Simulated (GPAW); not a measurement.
# InPt (R-3m) in GPAW: further runs

Aim: see how the results for InPt move with the level of theory and the settings. Levels: revPBE, BLYP. Tasks: band structure.

Program: GPAW 26.7.0. These are calculated values, not measurements. Logs are shortened: lines on timing, memory, paths and dates and some standing lists are left out, and cuts for length are marked. The log counts tension as positive stress, the text compression.

### 1 The structure

The structure is trigonal, space group R-3m (No. 166). The conventional cell has a = 3.165 Å, b = 3.165 Å, c = 12.986 Å, α = 90.00°, β = 90.00°, γ = 120.00°. Pt (site symmetry -3m) has 6 In at 2.83 Å and 6 Pt at 3.16 Å as nearest neighbours. In (site symmetry -3m) has 6 Pt at 2.83 Å and 6 In at 3.16 Å as nearest neighbours.

The cell comes from a database or a generator and needn't be the stable form of this composition.

### 2 Band structure, revPBE

run.py

```python
from ase.dft.bandgap import bandgap
from ase.io import read, write
from ase.units import GPa
from gpaw import GPAW, PW

atoms = read('InPt.xyz')

calc = GPAW(mode=PW(600),
            xc='revPBE',
            kpts={'size': (10, 10, 10), 'gamma': True},
            occupations={'name': 'fermi-dirac', 'width': 0.05},
            nbands=26,
            convergence={'density': 1e-05, 'energy': 1e-05},
            maxiter=150,
            txt='gpaw.txt')
atoms.calc = calc
energy = atoms.get_potential_energy()
forces = atoms.get_forces()
stress = atoms.get_stress()
calc.write('gs.gpw')
write('result.traj', atoms)
print(f'Energy: {energy:.6f} eV')
print('Forces (eV/A):')
print(forces.round(4))
print('Stress (GPa):', (stress / GPa).round(3))
print('Fermi level:', round(calc.get_fermi_level(), 4), 'eV')
print(f'Gap: {bandgap(calc)[0]:.4f} eV, direct: {bandgap(calc, direct=True)[0]:.4f} eV')

path = atoms.cell.bandpath('GLB1,BZGX,QFP1Z,LP', npoints=100, eps=1e-4)
bs_calc = calc.fixed_density(kpts=path, symmetry='off', nbands=38,
                             convergence={'bands': 'CBM+6.0', 'eigenstates': 1e-6}, txt='bands.txt')
bs = bs_calc.band_structure()
bs.write('bs.json')
print(f'Gap on the path: {bandgap(bs_calc)[0]:.4f} eV')
```

InPt.xyz

```xyz
2
Lattice="1.5824430615 0.9136239275 4.3286344515 -1.5824430615 0.9136239275 4.3286344515 0.0000000000 -1.8272478551 4.3286344515" Properties=species:S:1:pos:R:3 pbc="T T T"
Pt     0.0000000000      0.0000000000      0.0000000000
In     0.0000000000     -0.0000000001      6.4929516772
```

Potentials or basis: the program's PAW data sets (release 1.2.1) made for this functional, pw.

The run is started by

```console
OMP_NUM_THREADS=1 python run.py
```

gpaw.txt:

```text
__  _  _
 | _ |_)|_||  |
 |__||  | ||/\| - 26.7.0

Input parameters:
  mode=PW(ecut=600.0),
  convergence={'density': 1e-05, 'energy': 1e-05},
  kpts=MonkhorstPack(size=(10, 10, 10), gamma=True),
  maxiter=150,
  nbands=26,
  occupations=Occupations(name='fermi-dirac', width=0.05),
  xc=XC(name='revPBE')

Diagonalizing LCAO Hamiltonian
Converting LCAO to pw mode

       In

       Pt

Atoms  # Å, Bohr magnetons
|   | symbol |        x |         y |        z |    initial magnetic moments |
|---|--------|----------|-----------|----------|-----------------------------|
| 0 |     Pt | 0.000000 |  0.000000 | 0.000000 | ( 0.0000,  0.0000,  0.0000) |
| 1 |     In | 0.000000 | -0.000000 | 6.492952 | ( 0.0000,  0.0000,  0.0000) |

Unit cell  # Å
| periodic |         x |         y |        z |  lengths |    angles |
|----------|-----------|-----------|----------|----------|-----------|
|      yes |  1.582443 |  0.913624 | 4.328634 | 4.698501 | 39.363752 |
|      yes | -1.582443 |  0.913624 | 4.328634 | 4.698501 | 39.363752 |
|      yes |  0.000000 | -1.827248 | 4.328634 | 4.698501 | 39.363752 |

Number of symmetries: 12
Symmetry operations  # r_c * U_cc + t_c -> r_c
|    | kind |            matrix            |
|----|------|------------------------------|
|  0 |  E   |  1, 0, 0,  0, 1, 0,  0, 0, 1 |
|  1 |  σ   |  1, 0, 0,  0, 0, 1,  0, 1, 0 |
|  2 |  σ   |  0, 1, 0,  1, 0, 0,  0, 0, 1 |
|  3 |  C3  |  0, 1, 0,  0, 0, 1,  1, 0, 0 |
|  4 |  C3  |  0, 0, 1,  1, 0, 0,  0, 1, 0 |
|  5 |  σ   |  0, 0, 1,  0, 1, 0,  1, 0, 0 |
|  6 |  C2  |  0, 0,-1,  0,-1, 0, -1, 0, 0 |
|  7 |  S6  |  0, 0,-1, -1, 0, 0,  0,-1, 0 |
|  8 |  S6  |  0,-1, 0,  0, 0,-1, -1, 0, 0 |
|  9 |  C2  |  0,-1, 0, -1, 0, 0,  0, 0,-1 |
| 10 |  C2  | -1, 0, 0,  0, 0,-1,  0,-1, 0 |
| 11 |  i   | -1, 0, 0,  0,-1, 0,  0, 0,-1 |

BZ-sampling:
  Number of BZ points: 1000
  Number of IBZ points: 116

  Monkhorst-Pack size: [10, 10, 10]
  Monkhorst-Pack shift: [0.05, 0.05, 0.05]

K-points  # in reciprocal-cell coordinates
|     |                                coordinates |     weight |
|-----|--------------------------------------------|------------|
|   0 | (  0.00000000,   0.00000000,   0.00000000) | 0.00100000 |
|   1 | (  0.10000000,   0.00000000,  -0.10000000) | 0.00600000 |
|   2 | (  0.10000000,   0.00000000,   0.00000000) | 0.00600000 |
|   3 | (  0.10000000,   0.10000000,  -0.10000000) | 0.00600000 |
|   4 | (  0.10000000,   0.10000000,   0.00000000) | 0.00600000 |
|   5 | (  0.10000000,   0.10000000,   0.10000000) | 0.00200000 |
|   6 | (  0.20000000,  -0.10000000,  -0.10000000) | 0.00600000 |
|   7 | (  0.20000000,   0.00000000,  -0.20000000) | 0.00600000 |
|   8 | (  0.20000000,   0.00000000,  -0.10000000) | 0.01200000 |
|   9 | (  0.20000000,   0.00000000,   0.00000000) | 0.00600000 |
| ... |                                            |            |
| 115 | (  0.50000000,   0.50000000,   0.50000000) | 0.00100000 |

Plane wave coefficients: 1278
Cutoff: 600.0 eV

Spin-components: 1 (collinear spins)
Bands:           26
Projectors:      12
Spin-degeneracy: 2
Datatype:        complex128

Parallelization:
  kpt:    1
  domain: 1
  band:   1

Density:
  Valence electrons: 29.0
  Components: 1
  Grid points: [27 27 27]
  Charge: 0.0  # |e|

Potential:
  Grid points: [27 27 27]

species:
  Pt:
    name:    Platinum
    Z:       78.0
    valence: 16
    core:    62
    charge:  0.0  # [|e|]
    compensation charges:
      type: gauss
      rc: 0.41  # [Å]
      lmax: 2
    cutoffs:
      filter: 2.26  # [Å]
      core: 2.26  # [Å]
    projectors
    | kind |    occ | energy [eV] | rcut [Å] |
    |------|--------|-------------|----------|
    |   6s |  1.000 |      -5.525 |    1.307 |
    |   5p |  6.000 |     -55.970 |    1.371 |
    |   6p |  0.000 |      -0.816 |    1.371 |
    |   5d |  9.000 |      -6.085 |    1.307 |
    |    s |        |      21.686 |    1.307 |
    |    d |        |      21.126 |    1.307 |

    Using partial waves for Pt as LCAO basis

  In:
    name:    Indium
    Z:       49.0
    valence: 13
    core:    36
    charge:  0.0  # [|e|]
    compensation charges:
      type: gauss
      rc: 0.36  # [Å]
      lmax: 2
    cutoffs:
      filter: 2.09  # [Å]
      core: 2.48  # [Å]
    projectors
    | kind |    occ | energy [eV] | rcut [Å] |
    |------|--------|-------------|----------|
    |   5s |  2.000 |      -8.129 |    1.185 |
    |   5p |  1.000 |      -2.456 |    1.244 |
    |   4d | 10.000 |     -18.611 |    1.148 |
    |    s |        |      19.083 |    1.185 |
    |    p |        |      24.755 |    1.244 |
    |    d |        |       8.601 |    1.148 |

    Using partial waves for In as LCAO basis

Reference energy: -660367.363706  # eV

eigensolver:
  PPCG
  Converge bands: occupied
  niter=2

density mixing:
  MSR1-Mixer
  Pratt-step length: 0.05
  Maximum mixing coefficient: 0.75
  Old densities: 10
  SVD Regularization: 0.005
  Good broyden scale: 1.0
  Trust region scale: 1.0
  Backstep threshold: 4.0
  History deletion threshold: 6.0
  Fourier metric: weight=20.0, sigma=0.015

occupation numbers:
  Fermi-Dirac:
    width: 0.0500  # eV

poisson solver:
  ecut: 4800.0  # eV

xc functional:
  name: revPBE with 2 nearest neighbor stencil

convergence criteria:
[... 6 lines left out ...]
|iter     | |      energy | eigst |  dens |
|---------|-|-------------|-------|-------|
|iter:   1| |   -9.194280 | +0.04 |       |
|iter:   2| |   -9.121833 | -2.42 | -1.32 |
|iter:   3| |   -8.906935 | -2.23 | -1.37 |
|iter:   4| |   -8.902063 | -2.88 | -1.82 |
|iter:   5| |   -8.904136 | -3.38 | -2.26 |
|iter:   6| |   -8.903859 | -4.84 | -2.84 |
|iter:   7| |   -8.903909c| -5.73 | -3.43 |
|iter:   8| |   -8.903919c| -6.36 | -3.93 |
|iter:   9| |   -8.903920c| -8.03c| -4.67 |
|iter:  10| |   -8.903920c| -7.78c| -5.14c|

Converged in 10 steps
Energy contributions relative to reference atoms: (reference = -660367.363706)

Energy contributions:
  Kinetic:           6.690194
  Coulomb:          -6.440865
  Zero:             -0.416523
  External:          0.000000
  Xc:               -8.733161
  Entropy:          -0.007131
  Spinorbit:         0.000000
  ----------------------------
  Free energy:      -8.907486
  Extrapolated:     -8.903920

dipole moment: (-0.000000, 0.000000, -43.823007)  # |e|*Ang

Fermi level: 9.928
Eigenvalues  # (at kpt = [0.000, 0.000, 0.000])
| band index |      eig [eV] | occ [0-2] |
|------------|---------------|-----------|
|          0 |       -42.669 |     2.000 |
|        ... |               |           |
|          7 |        -4.472 |     2.000 |
|          8 |        -0.463 |     2.000 |
|          9 |         5.383 |     2.000 |
|         10 |         7.104 |     2.000 |
|         11 |         7.104 |     2.000 |
|         12 |         7.907 |     2.000 |
[... 8 lines left out ...]
|         21 |        25.333 |     0.000 |
|         22 |        26.165 |     0.000 |
|        ... |               |           |
|         25 |        31.319 |     0.000 |

No gap
No difference between direct/indirect transitions

Forces  # eV/Ang
|       x |       y |        z |
|---------|---------|----------|
| 0.00000 | 0.00000 | -0.00000 |  # Pt   0
| 0.00000 | 0.00000 | -0.00000 |  # In   1

Stress tensor  # eV/Ang^3
|         x |         y |         z |
|-----------|-----------|-----------|
| -0.007508 | -0.000000 | -0.000000 |
| -0.000000 | -0.007508 | -0.000000 |
| -0.000000 | -0.000000 | -0.012699 |

# Writing to gs.gpw (mode='')
```

Wall time 2.7 min (1 thread of Arm Neoverse V2, shared host); peak memory 0.38 GiB.

What came out:

| Property | Result |
| --- | --- |
| Free energy | -8.9075 eV |
| Pressure | 1.5 GPa |
| Band gap along the path | none (metal or under the smearing width) |

Stress tensor (GPa, compression positive):
```
1.20 0.00 0.00
0.00 1.20 0.00
0.00 0.00 2.03
```

Levels at the corners of the path, in eV from the Fermi level:
```csv
point,band 12,band 13,band 14,band 15,band 16,band 17,band 18,band 19
Γ,-2.82,-2.02,-2.02,-1.26,3.06,10.44,10.44,11.37
L,-3.72,-2.84,-0.98,0.37,3.38,4.71,8.29,9.00
B1,-3.40,-2.68,-0.46,0.55,0.83,1.89,6.36,7.58
B,-3.40,-2.68,-0.46,0.55,0.83,1.89,6.36,7.58
Z,-2.99,-2.99,-2.19,-2.19,10.97,11.66,12.21,12.21
Γ,-2.82,-2.02,-2.02,-1.26,3.06,10.44,10.44,11.37
X,-3.37,-2.88,-0.29,0.16,0.88,3.39,4.43,8.98
Q,-3.37,-2.88,-0.29,0.16,0.88,3.39,4.43,8.98
F,-2.69,-2.28,-0.96,-0.47,0.86,3.56,5.20,9.98
P1,-2.44,-1.81,-1.49,-1.02,0.83,5.36,5.82,9.45
Z,-2.99,-2.99,-2.19,-2.19,10.97,11.66,12.21,12.21
L,-3.72,-2.84,-0.98,0.37,3.38,4.71,8.29,9.00
P,-2.44,-1.81,-1.49,-1.02,0.83,5.36,5.82,9.45
```

Caveat: spin-orbit coupling is left out, which moves the levels of the heavy elements; the program warned that so skewed a cell can give wrong results.

### 3 Band structure, BLYP

Edit run.py of step 2 so:

```diff
@@ -1,10 +1,19 @@
+from ase import Atoms
 from ase.dft.bandgap import bandgap
-from ase.io import read, write
+from ase.io import write
 from ase.units import GPa
-from gpaw import GPAW, PW
+from gpaw import GPAW, PW, setup_paths
 
-atoms = read('InPt.xyz')
+setup_paths.insert(0, '.')
+
+atoms = Atoms(['Pt', 'In'],
+              cell=[[1.5824430615, 0.9136239275, 4.3286344515],
+                    [-1.5824430615, 0.9136239275, 4.3286344515],
+                    [0.0, -1.8272478551, 4.3286344515]],
+              scaled_positions=[[0.0, 0.0, 0.0],
+                                [0.5, 0.5, 0.5]],
+              pbc=True)
 
 calc = GPAW(mode=PW(600),
-            xc='revPBE',
+            xc='BLYP',
             kpts={'size': (10, 10, 10), 'gamma': True},
@@ -13,2 +22,3 @@
             convergence={'density': 1e-05, 'energy': 1e-05},
+            eigensolver='davidson',
             maxiter=150,
```

Potentials or basis: PAW data sets generated in the run's folder for this functional, pw.

The run is started by

```console
gpaw-setup -f BLYP In Pt
OMP_NUM_THREADS=1 python run.py
```

Run time: 2.6 min. Hardware: 1 thread of Arm Neoverse V2, shared host; peak memory 0.38 GiB.

The run converged. Its results:

```
Free energy             : -7.8116 eV
Pressure                : 7.4 GPa
Band gap along the path : none (metal or under the smearing width)
```

Stress tensor (GPa, compression positive):
```
7.71 0.00 0.00
0.00 7.71 0.00
0.00 0.00 6.75
```

Levels at the corners of the path, in eV from the Fermi level:
```tsv
point	band 12	band 13	band 14	band 15	band 16	band 17	band 18	band 19
Γ	-2.85	-2.05	-2.05	-1.15	2.96	10.21	10.21	11.77
L	-3.72	-2.87	-1.02	0.33	3.51	4.68	8.17	9.14
B1	-3.36	-2.67	-0.41	0.52	0.65	1.93	6.38	7.68
B	-3.36	-2.67	-0.41	0.52	0.65	1.93	6.38	7.68
Z	-3.02	-3.02	-2.22	-2.22	11.18	11.80	11.93	11.93
Γ	-2.85	-2.05	-2.05	-1.15	2.96	10.21	10.21	11.77
X	-3.30	-2.87	-0.24	0.07	0.76	3.45	4.44	9.00
Q	-3.30	-2.87	-0.24	0.07	0.76	3.45	4.44	9.00
F	-2.69	-2.30	-1.00	-0.37	0.75	3.41	5.14	9.97
P1	-2.47	-1.74	-1.46	-1.06	0.75	5.27	5.76	9.50
Z	-3.02	-3.02	-2.22	-2.22	11.18	11.80	11.93	11.93
L	-3.72	-2.87	-1.02	0.33	3.51	4.68	8.17	9.14
P	-2.47	-1.74	-1.46	-1.06	0.75	5.27	5.76	9.50
```

Caveat: spin-orbit coupling is left out, which moves the levels of the heavy elements; the program warned that so skewed a cell can give wrong results.
